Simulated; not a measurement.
# BeMg− (doublet): from Hartree-Fock to the top rungs at distance Be1–Mg2 = 2.422 Å, aug-cc-pVDZ, part 2 of 2

Gaussian basis; aug-cc-pVDZ, core rule «outside noble gas», up to 6 orbitals frozen.

## (11) CASSCF and MRCISD+Q, 5 electrons in 8 orbitals

in.yaml

```yaml
crystal:
  periodic: [false, false, false]
  atoms:
    - {symbol: Be, position_ang: [0.000000, 0.000000, 0.000000]}
    - {symbol: Mg, position_ang: [0.000000, 0.000000, 2.422000]}
basis:
  gaussian: {orbitals: aug-cc-pVDZ}
total_charge: -1
magnetization: {spin_polarized: false, initial_magnetization: 1}
correlation: {method: fic_mrcisd_q, electrons: outside_noble_gas, active_space: {window: {electrons: 5, orbitals: 8}, shells: [{species: Be, l: s, shell: 2}, {species: Be, l: p, shell: 2}, {species: Mg, l: s, shell: 3}, {species: Mg, l: p, shell: 3}]}}
```

The run is started by

```
$ dft run in.yaml --threads 1 --pin off --events-out ev --progress --plain --max-ram 2393MiB
```

The log of the run, shortened:

```text
Functional definition: HF
  name "HF"
  cite "Fock, Z. Phys. 61, 126 (1930) doi:10.1007/BF01340294"
  parent pbe
[...]
832 factors; integrals over basis functions are off by at most 1.4e-7 eV
[...]
mean field -5827.45184353 eV, -214.1549052612 hartree, gradient 1.1e-6 eV, S^2 0.750000; 20 other end points of the search recorded, 0 dependent functions left out
reference -5827.45184353 eV, -214.1549052612 hartree; 9, 8 occupied and 41, 42 virtual orbitals, 832 factors
state -5829.22224651 eV, -214.2199663707 hartree
contracted CI cycle   1: correlation 0.00000000 eV, 0.0000000000 hartree, residual 4.86e0 eV
contracted CI cycle   2: correlation -1.02362219 eV, -0.0376174216 hartree, residual 1.39e0 eV
contracted CI cycle   3: correlation -1.09700748 eV, -0.0403142812 hartree, residual 4.06e-1 eV
contracted CI cycle   4: correlation -1.10301708 eV, -0.0405351299 hartree, residual 1.42e-1 eV
contracted CI cycle   5: correlation -1.10378974 eV, -0.0405635249 hartree, residual 5.70e-2 eV
contracted CI cycle   6: correlation -1.10392632 eV, -0.0405685440 hartree, residual 2.33e-2 eV
contracted CI cycle   7: correlation -1.10394925 eV, -0.0405693867 hartree, residual 8.66e-3 eV
contracted CI cycle   8: correlation -1.10395249 eV, -0.0405695056 hartree, residual 3.18e-3 eV
contracted CI cycle   9: correlation -1.10395291 eV, -0.0405695213 hartree, residual 1.18e-3 eV
contracted CI cycle  10: correlation -1.10395297 eV, -0.0405695233 hartree, residual 4.14e-4 eV
state -5829.22224651 eV, -214.2199663707 hartree; corrected -5830.39989132 eV, -214.2632440192 hartree
Total energy: -5830.39989132 eV, -214.2632440192 hartree
Checks for a lower state left out: starts, orbital_swaps
```

Wall time 5.5 s (1 thread of Arm Neoverse V1, shared host).

From the report: 392 determinants; active occupations 1.91, 1.77, 0.98, 0.16, 0.07, 0.05, 0.04, 0.02.

## (12) CASSCF and NEVPT2, 5 electrons in 8 orbitals

in.yaml

```yaml
crystal:
  periodic: [false, false, false]
  atoms:
    - {symbol: Be, position_ang: [0.000000, 0.000000, 0.000000]}
    - {symbol: Mg, position_ang: [0.000000, 0.000000, 2.422000]}
basis:
  gaussian: {orbitals: aug-cc-pVDZ}
total_charge: -1
magnetization: {spin_polarized: false, initial_magnetization: 1}
correlation: {method: sc_nevpt2, electrons: outside_noble_gas, active_space: {window: {electrons: 5, orbitals: 8}, shells: [{species: Be, l: s, shell: 2}, {species: Be, l: p, shell: 2}, {species: Mg, l: s, shell: 3}, {species: Mg, l: p, shell: 3}]}}
```

Same command.

The log of the run, shortened:

```text
Functional definition: HF
  name "HF"
  cite "Fock, Z. Phys. 61, 126 (1930) doi:10.1007/BF01340294"
  parent pbe
[...]
832 factors; integrals over basis functions are off by at most 1.4e-7 eV
[...]
mean field -5827.45184353 eV, -214.1549052612 hartree, gradient 1.1e-6 eV, S^2 0.750000; 20 other end points of the search recorded, 0 dependent functions left out
reference -5827.45184353 eV, -214.1549052612 hartree; 9, 8 occupied and 41, 42 virtual orbitals, 832 factors
state -5829.22224651 eV, -214.2199663707 hartree
state -5829.22224651 eV, -214.2199663707 hartree; corrected -5830.03898496 eV, -214.2499809550 hartree
Total energy: -5830.03898496 eV, -214.2499809550 hartree
Checks for a lower state left out: starts, orbital_swaps
```

It took 4.2 s on 1 thread of Arm Neoverse V1, shared host.

From the report: 392 determinants; active occupations 1.91, 1.77, 0.98, 0.16, 0.07, 0.05, 0.04, 0.02.

## (13) Full CI

in.yaml

```yaml
crystal:
  periodic: [false, false, false]
  atoms:
    - {symbol: Be, position_ang: [0.000000, 0.000000, 0.000000]}
    - {symbol: Mg, position_ang: [0.000000, 0.000000, 2.422000]}
basis:
  gaussian: {orbitals: aug-cc-pVDZ}
total_charge: -1
magnetization: {spin_polarized: false, initial_magnetization: 1}
correlation: {method: fci, electrons: outside_noble_gas}
```

Same command.

The log of the run, shortened:

```text
Functional definition: HF
  name "HF"
  cite "Fock, Z. Phys. 61, 126 (1930) doi:10.1007/BF01340294"
  parent pbe
[...]
832 factors; integrals over basis functions are off by at most 1.4e-7 eV
[...]
mean field -5827.45184353 eV, -214.1549052612 hartree, gradient 1.1e-6 eV, S^2 0.750000; 20 other end points of the search recorded, 0 dependent functions left out
[...]
determinant -5827.45184353 eV, -214.1549052612 hartree, with singles and doubles -5830.17836614 eV, -214.2551031190 hartree
determinant -5827.41762263 eV, -214.1536476663 hartree, with singles and doubles -5830.00306223 eV, -214.2486608189 hartree
determinant -5826.12630036 eV, -214.1061924480 hartree, with singles and doubles -5828.74206798 eV, -214.2023201350 hartree
determinant -5824.11838449 eV, -214.0324029006 hartree, with singles and doubles -5826.90443713 eV, -214.1347884467 hartree
determinant -5827.45184353 eV, -214.1549052612 hartree, with singles and doubles -5830.14143828 eV, -214.2537460449 hartree
determinant -5827.41762263 eV, -214.1536476663 hartree, with singles and doubles -5829.97617233 eV, -214.2476726333 hartree
unrestricted determinant -5827.85874636 eV, -214.1698586640 hartree, S^2 1.5066
6 core orbitals not correlated: weight in the atoms' cores, before any rotation towards them, 1.000 or more for the frozen orbitals, at most 0.000 for the correlated occupied ones
reference -5827.45184353 eV, -214.1549052612 hartree; 3, 2 occupied and 41, 42 virtual orbitals, 832 factors
state -5830.38851945 eV, -214.2628261104 hartree
Total energy: -5830.38851945 eV, -214.2628261104 hartree
```

It took 2.3 min on 1 thread of Arm Neoverse V1, shared host; peak memory 0.69 GiB.

From the report: 3,131,940 determinants, symmetry B1.

## (14) How many determinants matter

Natural occupations of the FCI state about the gap (report; correlated orbitals 1 to 10): 1.868, 1.742, 0.945, 0.160, 0.068, 0.065, 0.037, 0.024, 0.019, 0.016. The count of effectively unpaired electrons, Σ n²(2 − n)², is 1.39; a single determinant of this spin has 1.

## (15) The ladder

The yardstick is full CI for this spin, exact in this basis with these frozen cores. Rows without a time come out of other runs: HF, MP2 and CCSD of CCSD(T), CCSDT of CCSDT(Q), CASSCF and MRCISD of the multireference runs.

Differences are taken before rounding.

```
          method  energy from the lowest RHF (kJ/mol)  from FCI (kJ/mol)     time
             RHF                                  0.0             +283.3         
             UHF                                -39.3             +244.1         
            RMP2                               -191.5              +91.8         
            UMP2                               -171.2             +112.2         
            CISD                               -245.2              +38.1    2.3 s
           RCCSD                               -259.5              +23.8         
           UCCSD                               -254.8              +28.6         
        RCCSD(T)                               -276.5               +6.8    9.5 s
        UCCSD(T)                               -271.5              +11.9     16 s
         BCCD(T)                               -276.4               +6.9    9.5 s
          RCCSDT                               -281.8               +1.6         
          UCCSDT                               -281.1               +2.3         
       RCCSDT(Q)                               -283.0               +0.3     31 s
       UCCSDT(Q)                               -283.2               +0.2     39 s
     CASSCF pair                                -54.7             +228.6         
     NEVPT2 pair                               -204.5              +78.9    3.7 s
     MRCISD pair                               -254.0              +29.4         
   MRCISD+Q pair                               -281.2               +2.1    3.9 s
  CASSCF valence                               -170.8             +112.5         
  NEVPT2 valence                               -249.6              +33.7    4.2 s
  MRCISD valence                               -277.3               +6.0         
MRCISD+Q valence                               -284.4               -1.1    5.5 s
             FCI                               -283.3                  0  2.3 min
```

Among the levels timed on like hardware and quicker than the yardstick, those that no quicker one beats, quickest first: CISD (2.3 s, +38.1 kJ/mol); MRCISD+Q pair (3.9 s, +2.1 kJ/mol); MRCISD+Q valence (5.5 s, -1.1 kJ/mol); RCCSDT(Q) (31 s, +0.3 kJ/mol); UCCSDT(Q) (39 s, +0.2 kJ/mol).

## (16) Outcome

This closing draws on all 2 parts.

| quantity | value |
| --- | --- |
| FCI below the RHF energy | -2.9367 eV |
| RMP2 from FCI | +91.8 kJ/mol |
| UMP2 from FCI | +112.2 kJ/mol |
| RCCSD from FCI | +23.8 kJ/mol |
| RCCSD(T) from FCI | +6.8 kJ/mol |
| UCCSD(T) from FCI | +11.9 kJ/mol |
| RCCSDT(Q) from FCI | +0.3 kJ/mol |
| UCCSDT(Q) from FCI | +0.2 kJ/mol |
| NEVPT2 pair from FCI | +78.9 kJ/mol |
| MRCISD+Q pair from FCI | +2.1 kJ/mol |
| NEVPT2 valence from FCI | +33.7 kJ/mol |
| levels within 1 kcal/mol (43 meV) | RCCSDT, UCCSDT, RCCSDT(Q), UCCSDT(Q), MRCISD+Q pair, MRCISD+Q valence |
| T1 diagnostic | 0.045 |
| effectively unpaired electrons | 1.39 |

RCCSD(T) misses by +6.8 kJ/mol, 2.4 % of the correlation energy. CCSD(T) misses by +6.8 kJ/mol on the restricted determinant and by +11.9 kJ/mol on the unrestricted one; the two need not hold the same state or core. MRCISD+Q valence falls below full CI: the +Q correction isn't variational, and the cores differ from full CI's. The occupations show some static correlation. Of the multireference levels listed MRCISD+Q valence comes nearest in total energy (-1.1 kJ/mol), which doesn't show that its space is the better one. These misses are within one basis, not against nature; the frozen cores of restricted and unrestricted runs differ, which can shift their rows.

UCCSDT(Q) reaches 0.2 kJ/mol from the reference in 39 s, where FCI took 2.3 min; the quickest level in the cost chart, CISD, takes 2.3 s and misses by 38.1 kJ/mol.
